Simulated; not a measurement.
# CH7ClSi2: a spread of methods and bases

Aim: run CH7ClSi2 under a spread of inputs, and see what each costs and gives.

The runs use an electronic-structure code, Gaussian basis; the settings change from run to run.

### Step 1. The molecule

The geometry comes from an earlier relaxation with PBE0-D4 in a triple-zeta def2 set; it is a stationary point, not always the lowest conformer.

SMILES `C[SiH2][SiH2]Cl`, 11 atoms, charge 0, spin multiplicity 1.

Atoms are counted from 1 here; the program's logs count them from 0.

Bond lengths: C1–Si2 1.873 Å, C1–H5 1.092 Å, C1–H6 1.092 Å, C1–H7 1.092 Å, Si2–Si3 2.339 Å, Si2–H8 1.491 Å, Si2–H9 1.489 Å, Si3–Cl4 2.071 Å, Si3–H10 1.485 Å, Si3–H11 1.487 Å. Angles: Si2–C1–H5 110.9°, Si2–C1–H6 110.3°, Si2–C1–H7 110.7°, H5–C1–H6 108.2°, H5–C1–H7 108.3°, H6–C1–H7 108.4°, C1–Si2–Si3 110.3°, C1–Si2–H8 111.2°, C1–Si2–H9 110.9°, Si3–Si2–H8 108.3°, Si3–Si2–H9 108.0°, H8–Si2–H9 108.0°, Si2–Si3–Cl4 107.9°, Si2–Si3–H10 113.2°, Si2–Si3–H11 112.4°, Cl4–Si3–H10 107.5°, Cl4–Si3–H11 107.0°, H10–Si3–H11 108.5°.

### Step 2. B3LYP5/aug-cc-pVTZ

Set apart from the defaults: unrestricted orbitals, a point charge of 2.00 e beside it, high accuracy.

in.yaml reads:

```yaml
crystal:
  periodic: [false, false, false]
  atoms:
    - {symbol: C, position_ang: [-0.254843, 1.675515, 0.256442]}
    - {symbol: Si, position_ang: [-0.284611, 0.165617, -0.851544]}
    - {symbol: Si, position_ang: [0.566123, -1.693987, 0.284599]}
    - {symbol: Cl, position_ang: [-0.483193, -1.891961, 2.059246]}
    - {symbol: H, position_ang: [0.768237, 1.928620, 0.542237]}
    - {symbol: H, position_ang: [-0.826725, 1.488436, 1.167709]}
    - {symbol: H, position_ang: [-0.691130, 2.537240, -0.253216]}
    - {symbol: H, position_ang: [0.535719, 0.381252, -2.077819]}
    - {symbol: H, position_ang: [-1.674987, -0.153384, -1.278570]}
    - {symbol: H, position_ang: [0.410684, -2.963287, -0.470934]}
    - {symbol: H, position_ang: [2.000024, -1.531161, 0.642350]}
basis:
  gaussian: {orbitals: aug-cc-pVTZ, point_charges: [{charge: 2.00, position_ang: [6.787, 0.374, -0.452]}]}
magnetization: {spin_polarized: true, initial_magnetization: 0}
hamiltonian: {xc: {name: B3LYP5}}
accuracy: high
```

Command:

```console
> dft run in.yaml --threads 2 --pin off --events-out ev --progress --plain --max-ram 32768MiB --backend cuda --devices 0, --max-vram 18GiB
```

Output:

```text
Functional definition: B3LYP5
  name "B3LYP5"
  cite "Stephens, Devlin, Chabalowski & Frisch, J. Phys. Chem. 98, 11623 (1994) doi:10.1021/j100096a001"
  cite "Becke, Phys. Rev. A 38, 3098 (1988) doi:10.1103/PhysRevA.38.3098"
  cite "Lee, Yang & Parr, Phys. Rev. B 37, 785 (1988) doi:10.1103/PhysRevB.37.785"
  cite "Vosko, Wilk & Nusair, Can. J. Phys. 58, 1200 (1980) doi:10.1139/p80-159"
  parameter a0 = 0.2
  parameter ax = 0.72
  parameter ac = 0.81
  exchange = (1 - a0 - ax)*slater_x + ax*b88_x + a0*exact_x
  correlation = (1 - ac)*vwn5_c + ac*lyp_c
5442 factors; integrals over basis functions are off by at most 3.6e-9 eV
mean field evaluation 1: about -29420.4918 eV, gradient 4.0e1 eV
mean field evaluation 2: about -29386.0591 eV, gradient 6.3e1 eV
mean field evaluation 4: about -29427.7210 eV, gradient 7.0e0 eV
mean field evaluation 8: about -29428.0528 eV, gradient 5.4e-1 eV
mean field evaluation 16: about -29428.0546 eV, gradient 1.3e-4 eV
mean field -29428.05462799 eV, -1081.4610605267 hartree, gradient 4.3e-8 eV, S^2 0.000000; 0 other end points of the search recorded, 0 dependent functions left out
reference -29428.05468369 eV, -1081.4610625738 hartree; 29, 29 occupied and 328, 328 virtual orbitals, 5442 factors
Total energy: -29428.05468369 eV, -1081.4610625738 hartree
```

Run time: 22 s. Hardware: 1 × H100 (card shared with other runs) with 2 threads, shared host; peak host memory 1.5 GiB.

⟨S²⟩ 0.000.

### Step 3. wB97/cc-pVTZ-DK

Options: atoms shaken by 0.15 Å.

in.yaml reads:

```yaml
crystal:
  periodic: [false, false, false]
  atoms:
    - {symbol: C, position_ang: [-0.229999, 1.650779, 0.229234]}
    - {symbol: Si, position_ang: [-0.532423, 0.168034, -0.923075]}
    - {symbol: Si, position_ang: [0.415130, -1.508870, 0.444421]}
    - {symbol: Cl, position_ang: [-0.605959, -1.613457, 2.155222]}
    - {symbol: H, position_ang: [0.917037, 1.801755, 0.529919]}
    - {symbol: H, position_ang: [-0.648134, 1.612220, 1.189896]}
    - {symbol: H, position_ang: [-0.820003, 2.284684, -0.337669]}
    - {symbol: H, position_ang: [0.447282, 0.456282, -2.293390]}
    - {symbol: H, position_ang: [-1.653617, -0.466113, -1.464849]}
    - {symbol: H, position_ang: [0.308035, -2.952932, -0.131499]}
    - {symbol: H, position_ang: [1.978274, -1.248956, 0.821638]}
basis:
  gaussian: {orbitals: cc-pVTZ-DK}
hamiltonian: {xc: {name: wB97}}
output: {forces: true}
```

Command:

```console
> dft run in.yaml --threads 2 --pin off --events-out ev --progress --plain --max-ram 32768MiB --backend cpu
```

Output (excerpt; [...] marks lines left out):

```text
Functional definition: wB97
  name "wB97"
  cite "Chai & Head-Gordon, J. Chem. Phys. 128, 084106 (2008) doi:10.1063/1.2834918"
  cite "Becke, J. Chem. Phys. 107, 8554 (1997) doi:10.1063/1.475007"
[...]
  # The coefficients of nought are those of the uniform gas.
[...]
      + integral(e_c_pw_opposite_spin*poly(b97_u_opposite, 1, cos1, cos2, cos3, cos4))
1401 factors; their error is unknown
461 factors; integrals over basis functions are off by at most 3.0e-5 eV
[...]
mean field -29502.02589837 eV, -1084.1794545737 hartree, gradient 1.5e-5 eV, S^2 0.000000; 0 other end points of the search recorded, 0 dependent functions left out
[...]
reference -29502.02588621 eV, -1084.1794541267 hartree; 29, 29 occupied and 201, 201 virtual orbitals, 1401 factors
Total energy: -29502.02588621 eV, -1084.1794541267 hartree
Relativity: scalar
[...]
Atom 1 at    -0.532423     0.168034    -0.923075 Å, force     4.939028    -0.160665    -0.324448 eV/Å
Atom 2 at     0.415130    -1.508870     0.444421 Å, force     2.489602    -1.129661    -1.789671 eV/Å
Atom 3 at    -0.605959    -1.613457     2.155222 Å, force    -0.876848     0.134467     1.461763 eV/Å
Atom 4 at     0.917037     1.801755     0.529919 Å, force    -2.504404     0.084790    -1.777053 eV/Å
Atom 5 at    -0.648134     1.612220     1.189896 Å, force    -1.162714    -0.512027     1.343672 eV/Å
Atom 6 at    -0.820003     2.284684    -0.337669 Å, force    -0.156295     2.966052    -0.785523 eV/Å
Atom 7 at     0.447282     0.456282    -2.293390 Å, force    -1.422901    -0.412817     2.032098 eV/Å
Atom 8 at    -1.653617    -0.466113    -1.464849 Å, force    -2.097451    -0.063853    -0.379546 eV/Å
Atom 9 at     0.308035    -2.952932    -0.131499 Å, force     0.218337     1.037846     0.336070 eV/Å
Atom 10 at     1.978274    -1.248956     0.821638 Å, force    -1.844415    -0.216072    -0.456999 eV/Å
Dipole moment:    -0.152628     0.358019    -0.146109 e Å
```

It took 16 s on 2 threads, shared host; peak memory 0.52 GiB.

Largest force 4.952 eV/Å, dipole 2.00 D.

### Step 4. wB97M-V/6-31G*

This run has charge +1, multiplicity 2, density fitting with cc-pVTZ-jkfit, high accuracy.

in.yaml reads:

```yaml
crystal:
  periodic: [false, false, false]
  atoms:
    - {symbol: C, position_ang: [-0.254843, 1.675515, 0.256442]}
    - {symbol: Si, position_ang: [-0.284611, 0.165617, -0.851544]}
    - {symbol: Si, position_ang: [0.566123, -1.693987, 0.284599]}
    - {symbol: Cl, position_ang: [-0.483193, -1.891961, 2.059246]}
    - {symbol: H, position_ang: [0.768237, 1.928620, 0.542237]}
    - {symbol: H, position_ang: [-0.826725, 1.488436, 1.167709]}
    - {symbol: H, position_ang: [-0.691130, 2.537240, -0.253216]}
    - {symbol: H, position_ang: [0.535719, 0.381252, -2.077819]}
    - {symbol: H, position_ang: [-1.674987, -0.153384, -1.278570]}
    - {symbol: H, position_ang: [0.410684, -2.963287, -0.470934]}
    - {symbol: H, position_ang: [2.000024, -1.531161, 0.642350]}
basis:
  gaussian: {orbitals: "6-31G*", fitting: {mean_field: cc-pVTZ-jkfit}}
total_charge: 1
magnetization: {spin_polarized: true, initial_magnetization: 1}
hamiltonian: {xc: {name: wB97M-V}}
accuracy: high
output: {forces: true}
```

Launched as before.

Output:

```text
Functional definition: wB97M-V
  name "wB97M-V"
  cite "Mardirossian & Head-Gordon, J. Chem. Phys. 144, 214110 (2016) doi:10.1063/1.4952647"
  cite "Becke, J. Chem. Phys. 107, 8554 (1997) doi:10.1063/1.475007"
  cite "Vydrov & Van Voorhis, J. Chem. Phys. 133, 244103 (2010) doi:10.1063/1.3521275"
  # Of w^i u^j: cxij and so on, Table III.
  parameter omega = 0.3/bohr
  parameter cx = 0.15
  parameter cx01 = 1.007
  parameter cx10 = 0.259
  parameter css00 = 0.443
  parameter css04 = -1.437
  parameter css10 = -4.535
  parameter css20 = -3.390
  parameter css43 = 4.278
  parameter cos00 = 1.000
  parameter cos10 = 1.358
  parameter cos20 = 2.924
  parameter cos21 = -8.812
  parameter cos60 = -1.390
  parameter cos61 = 9.142
  parameter b = 6.0
  parameter c = 0.01
  gx(w, u) = 1 - cx + cx01*u + cx10*w
  gss(w, u) = css00 + css04*u^4 + css10*w + css20*w^2 + css43*w^4*u^3
  gos(w, u) = cos00 + cos10*w + (cos20 + cos21*u)*w^2 + (cos60 + cos61*u)*w^6
  exchange = spin_sum(e_x_unif_sr(omega)*gx(b97_w, b97_u_x)) + cx*exact_x_sr(omega) + exact_x_lr(omega)
  correlation = spin_sum(e_c_pw_mod_same_spin*gss(b97_w, b97_u_same))
      + integral(e_c_pw_mod_opposite_spin*gos(b97_w_opposite, b97_u_opposite)) + vv10(b, c)
652 factors; integrals over basis functions are off by at most 1.6e-1 eV
652 factors; integrals over basis functions are off by at most 5.9e-8 eV
mean field evaluation 1: about -29411.9609 eV, gradient 2.9e1 eV
mean field evaluation 2: about -29413.2174 eV, gradient 2.4e1 eV
mean field evaluation 4: about -29416.0877 eV, gradient 7.5e-1 eV
mean field evaluation 8: about -29416.1027 eV, gradient 8.5e-2 eV
mean field evaluation 16: about -29416.1036 eV, gradient 3.9e-3 eV
mean field evaluation 32: about -29416.1036 eV, gradient 1.8e-6 eV
mean field -29416.10355514 eV, -1081.0218667004 hartree, gradient 8.0e-8 eV, S^2 0.753365; 4 other end points of the search recorded, 0 dependent functions left out
the calculation of the forces begins
reference -29416.10356005 eV, -1081.0218668808 hartree; 29, 28 occupied and 57, 58 virtual orbitals, 652 factors
Total energy: -29416.10356005 eV, -1081.0218668808 hartree
Atom 0 at    -0.254843     1.675515     0.256442 Å, force     0.506945    -0.822001     0.751898 eV/Å
Atom 1 at    -0.284611     0.165617    -0.851544 Å, force    -1.449906     2.854140    -1.663678 eV/Å
Atom 2 at     0.566123    -1.693987     0.284599 Å, force     0.913279    -2.467389     1.946477 eV/Å
Atom 3 at    -0.483193    -1.891961     2.059246 Å, force     0.259794     0.371848    -0.894409 eV/Å
Atom 4 at     0.768237     1.928620     0.542237 Å, force     0.053074     0.135188     0.039906 eV/Å
Atom 5 at    -0.826725     1.488436     1.167709 Å, force    -0.080027     0.126514     0.087025 eV/Å
Atom 6 at    -0.691130     2.537240    -0.253216 Å, force    -0.147357    -0.029020    -0.409028 eV/Å
Atom 7 at     0.535719     0.381252    -2.077819 Å, force     0.282712    -0.596885     0.301330 eV/Å
Atom 8 at    -1.674987    -0.153384    -1.278570 Å, force     0.232531    -0.518265     0.290965 eV/Å
Atom 9 at     0.410684    -2.963287    -0.470934 Å, force    -0.398337     0.366867    -0.310591 eV/Å
Atom 10 at     2.000024    -1.531161     0.642350 Å, force    -0.172706     0.579002    -0.139894 eV/Å
Dipole moment:     0.244588     0.174288    -0.498987 e Å
```

Run time: 91 s. Hardware: 2 threads, shared host; peak memory 1.1 GiB.

Largest force 3.608 eV/Å, ⟨S²⟩ 0.753.

### Step 5. r2SCANh/def2-SVPD

This run has atoms shaken by 0.08 Å, D3(BJ) dispersion.

in.yaml reads:

```yaml
crystal:
  periodic: [false, false, false]
  atoms:
    - {symbol: C, position_ang: [-0.289815, 1.626355, 0.355535]}
    - {symbol: Si, position_ang: [-0.277215, 0.253097, -0.806192]}
    - {symbol: Si, position_ang: [0.705432, -1.677135, 0.197849]}
    - {symbol: Cl, position_ang: [-0.570668, -1.896742, 2.081858]}
    - {symbol: H, position_ang: [0.796800, 1.767237, 0.312805]}
    - {symbol: H, position_ang: [-0.869458, 1.478772, 1.062250]}
    - {symbol: H, position_ang: [-0.590259, 2.511242, -0.189847]}
    - {symbol: H, position_ang: [0.498197, 0.429553, -2.097493]}
    - {symbol: H, position_ang: [-1.644533, -0.188263, -1.298970]}
    - {symbol: H, position_ang: [0.247057, -2.919504, -0.536848]}
    - {symbol: H, position_ang: [2.021996, -1.534639, 0.752844]}
basis:
  gaussian: {orbitals: def2-SVPD}
hamiltonian: {xc: {name: r2SCANh}, dispersion: d3bj}
output: {forces: true}
```

Launched as before.

Output (excerpt; [...] marks lines left out):

```text
Warning: the engine holds no damping parameters fitted to this dispersion correction and functional, so the run takes those fitted to r2scanh beside the three-body term, which d3bj leaves out (hamiltonian.dispersion, under Limitations)
Functional definition: r2SCANh
  name "r2SCANh"
  cite "Bursch, Neugebauer, Ehlert & Grimme, J. Chem. Phys. 156, 134105 (2022) doi:10.1063/5.0086040"
  cite "Furness, Kaplan, Ning, Perdew & Sun, J. Phys. Chem. Lett. 11, 8208 (2020) doi:10.1021/acs.jpclett.0c02405"
  cite "Furness, Kaplan, Ning, Perdew & Sun, J. Phys. Chem. Lett. 11, 9248 (2020) doi:10.1021/acs.jpclett.0c03077"
  parent r2scan
[...]
1349 factors; their error is unknown
[...]
mean field -29416.47818613 eV, -1081.0356341353 hartree, gradient 1.3e-5 eV, S^2 0.000000; 0 other end points of the search recorded, 0 dependent functions left out
[...]
reference -29416.47820189 eV, -1081.0356347144 hartree; 29, 29 occupied and 122, 122 virtual orbitals, 1349 factors
Total energy: -29416.56370118 eV, -1081.0387767552 hartree
Atom 0 at    -0.289815     1.626355     0.355535 Å, force     5.980579     2.375745    -8.486234 eV/Å
Atom 1 at    -0.277215     0.253097    -0.806192 Å, force    -0.539209    -2.288018    -1.647444 eV/Å
Atom 2 at     0.705432    -1.677135     0.197849 Å, force    -3.124264    -0.003317     0.962649 eV/Å
Atom 3 at    -0.570668    -1.896742     2.081858 Å, force     0.987982     0.229797    -1.338078 eV/Å
Atom 4 at     0.796800     1.767237     0.312805 Å, force     0.131651     0.197291     1.781314 eV/Å
Atom 5 at    -0.869458     1.478772     1.062250 Å, force    -4.918638    -1.435534     8.093147 eV/Å
Atom 6 at    -0.590259     2.511242    -0.189847 Å, force    -0.577300     0.489658    -0.302752 eV/Å
Atom 7 at     0.498197     0.429553    -2.097493 Å, force    -0.026280     0.356331     0.404646 eV/Å
Atom 8 at    -1.644533    -0.188263    -1.298970 Å, force     0.317976     0.027820     0.252089 eV/Å
Atom 9 at     0.247057    -2.919504    -0.536848 Å, force     0.710716     0.261687     0.165040 eV/Å
Atom 10 at     2.021996    -1.534639     0.752844 Å, force     1.056787    -0.211459     0.115622 eV/Å
Dipole moment:     0.331239     0.386355    -0.429359 e Å
```

Wall time 10 s (2 threads, shared host).

Largest force 10.650 eV/Å, dipole 3.20 D.

### Step 6. B2PLYP/def2-mTZVPP

This run has atoms shaken by 0.08 Å.

in.yaml reads:

```yaml
crystal:
  periodic: [false, false, false]
  atoms:
    - {symbol: C, position_ang: [-0.426776, 1.584511, 0.285538]}
    - {symbol: Si, position_ang: [-0.236027, 0.217263, -0.826685]}
    - {symbol: Si, position_ang: [0.613665, -1.724050, 0.349911]}
    - {symbol: Cl, position_ang: [-0.439862, -1.826510, 2.140125]}
    - {symbol: H, position_ang: [0.825931, 2.074338, 0.594105]}
    - {symbol: H, position_ang: [-0.731338, 1.509132, 1.229062]}
    - {symbol: H, position_ang: [-0.739637, 2.610574, -0.380571]}
    - {symbol: H, position_ang: [0.573237, 0.336042, -2.079449]}
    - {symbol: H, position_ang: [-1.654762, -0.173892, -1.153225]}
    - {symbol: H, position_ang: [0.512557, -2.854928, -0.400166]}
    - {symbol: H, position_ang: [2.045434, -1.523979, 0.492355]}
basis:
  gaussian: {orbitals: def2-mTZVPP}
hamiltonian: {xc: {name: B2PLYP}}
output: {forces: true}
```

Launched as before.

Output (excerpt; [...] marks lines left out):

```text
Functional definition: B2PLYP
  name "B2PLYP"
  cite "Grimme, J. Chem. Phys. 124, 034108 (2006) doi:10.1063/1.2148954"
  cite "Becke, Phys. Rev. A 38, 3098 (1988) doi:10.1103/PhysRevA.38.3098"
  cite "Lee, Yang & Parr, Phys. Rev. B 37, 785 (1988) doi:10.1103/PhysRevB.37.785"
[...]
1259 factors; integrals over basis functions are off by at most 1.2e-3 eV
[...]
mean field -29412.42726946 eV, -1080.8867656934 hartree, gradient 5.5e-6 eV, S^2 0.000000; 0 other end points of the search recorded, 0 dependent functions left out
16 core orbitals not correlated: weight in the atoms' cores, before any rotation towards them, 1.000 or more for the frozen orbitals, at most 0.000 for the correlated occupied ones
reference -29412.42745927 eV, -1080.8867726690 hartree; 13, 13 occupied and 106, 106 virtual orbitals, 1259 factors
second order -17.62544545 eV of doubles, -0.00000000 eV of singles
[...]
Atom 1 at    -0.236027     0.217263    -0.826685 Å, force    -0.616098    -3.092596    -0.628381 eV/Å
Atom 2 at     0.613665    -1.724050     0.349911 Å, force    -0.086375     3.194466     0.215719 eV/Å
Atom 3 at    -0.439862    -1.826510     2.140125 Å, force     0.126947    -0.202356     0.164479 eV/Å
Atom 4 at     0.825931     2.074338     0.594105 Å, force    -3.360047    -1.669268    -1.068297 eV/Å
Atom 5 at    -0.731338     1.509132     1.229062 Å, force    -2.233167    -0.348728     3.543236 eV/Å
Atom 6 at    -0.739637     2.610574    -0.380571 Å, force     0.157618    -2.871609     2.304869 eV/Å
Atom 7 at     0.573237     0.336042    -2.079449 Å, force    -0.213759     0.401596     0.332702 eV/Å
Atom 8 at    -1.654762    -0.173892    -1.153225 Å, force     0.448806     0.046311    -0.315097 eV/Å
Atom 9 at     0.512557    -2.854928    -0.400166 Å, force    -0.522504    -2.462976    -1.255577 eV/Å
Atom 10 at     2.045434    -1.523979     0.492355 Å, force     0.486939    -0.007316     0.599025 eV/Å
Dipole moment:     0.153285     0.243122    -0.210396 e Å
```

It took 20 s on 2 threads, shared host.

Largest force 9.905 eV/Å, dipole 1.71 D.

### Step 7. wB97M-V/cc-pVTZ-DK

Options: density fitting with def2-universal-jkfit, relativity set to scalar.

in.yaml reads:

```yaml
crystal:
  periodic: [false, false, false]
  atoms:
    - {symbol: C, position_ang: [-0.254843, 1.675515, 0.256442]}
    - {symbol: Si, position_ang: [-0.284611, 0.165617, -0.851544]}
    - {symbol: Si, position_ang: [0.566123, -1.693987, 0.284599]}
    - {symbol: Cl, position_ang: [-0.483193, -1.891961, 2.059246]}
    - {symbol: H, position_ang: [0.768237, 1.928620, 0.542237]}
    - {symbol: H, position_ang: [-0.826725, 1.488436, 1.167709]}
    - {symbol: H, position_ang: [-0.691130, 2.537240, -0.253216]}
    - {symbol: H, position_ang: [0.535719, 0.381252, -2.077819]}
    - {symbol: H, position_ang: [-1.674987, -0.153384, -1.278570]}
    - {symbol: H, position_ang: [0.410684, -2.963287, -0.470934]}
    - {symbol: H, position_ang: [2.000024, -1.531161, 0.642350]}
basis:
  gaussian: {orbitals: cc-pVTZ-DK, fitting: {mean_field: def2-universal-jkfit}}
hamiltonian: {xc: {name: wB97M-V}, pseudopotentials: {relativity: scalar}}
output: {forces: true}
```

Launched as before.

Output (excerpt; [...] marks lines left out):

```text
Functional definition: wB97M-V
  name "wB97M-V"
  cite "Mardirossian & Head-Gordon, J. Chem. Phys. 144, 214110 (2016) doi:10.1063/1.4952647"
  cite "Becke, J. Chem. Phys. 107, 8554 (1997) doi:10.1063/1.475007"
  cite "Vydrov & Van Voorhis, J. Chem. Phys. 133, 244103 (2010) doi:10.1063/1.3521275"
  # Of w^i u^j: cxij and so on, Table III.
[...]
  gx(w, u) = 1 - cx + cx01*u + cx10*w
  gss(w, u) = css00 + css04*u^4 + css10*w + css20*w^2 + css43*w^4*u^3
  gos(w, u) = cos00 + cos10*w + (cos20 + cos21*u)*w^2 + (cos60 + cos61*u)*w^6
[...]
      + integral(e_c_pw_mod_opposite_spin*gos(b97_w_opposite, b97_u_opposite)) + vv10(b, c)
585 factors; integrals over basis functions are off by at most 1.1e0 eV
585 factors; integrals over basis functions are off by at most 2.3e-6 eV
[...]
Atom 1 at    -0.284611     0.165617    -0.851544 Å, force    -0.035230    -0.083953    -0.143329 eV/Å
Atom 2 at     0.566123    -1.693987     0.284599 Å, force     0.210255    -0.031248    -0.252986 eV/Å
Atom 3 at    -0.483193    -1.891961     2.059246 Å, force    -0.114763    -0.013300     0.185897 eV/Å
Atom 4 at     0.768237     1.928620     0.542237 Å, force    -0.084370    -0.020408    -0.022377 eV/Å
Atom 5 at    -0.826725     1.488436     1.167709 Å, force     0.047304     0.018049    -0.073447 eV/Å
Atom 6 at    -0.691130     2.537240    -0.253216 Å, force     0.039980    -0.075602     0.052701 eV/Å
Atom 7 at     0.535719     0.381252    -2.077819 Å, force    -0.061399    -0.018417     0.096194 eV/Å
Atom 8 at    -1.674987    -0.153384    -1.278570 Å, force     0.105416     0.021592     0.035022 eV/Å
Atom 9 at     0.410684    -2.963287    -0.470934 Å, force     0.012605     0.101900     0.065779 eV/Å
Atom 10 at     2.000024    -1.531161     0.642350 Å, force    -0.118833    -0.016229    -0.025355 eV/Å
Dipole moment:     0.100619     0.253230    -0.193730 e Å
```

It took 24 s on 2 threads, shared host; peak memory 0.7 GiB.

Largest force 0.330 eV/Å, dipole 1.61 D.

(Continued in part 2 of 2.)

Hardware used for the timed runs behind this: 2 threads (processor not recorded), plus one NVIDIA H100 GPU for one of the runs. Some GPUs were shared with other jobs. The program was a development build.
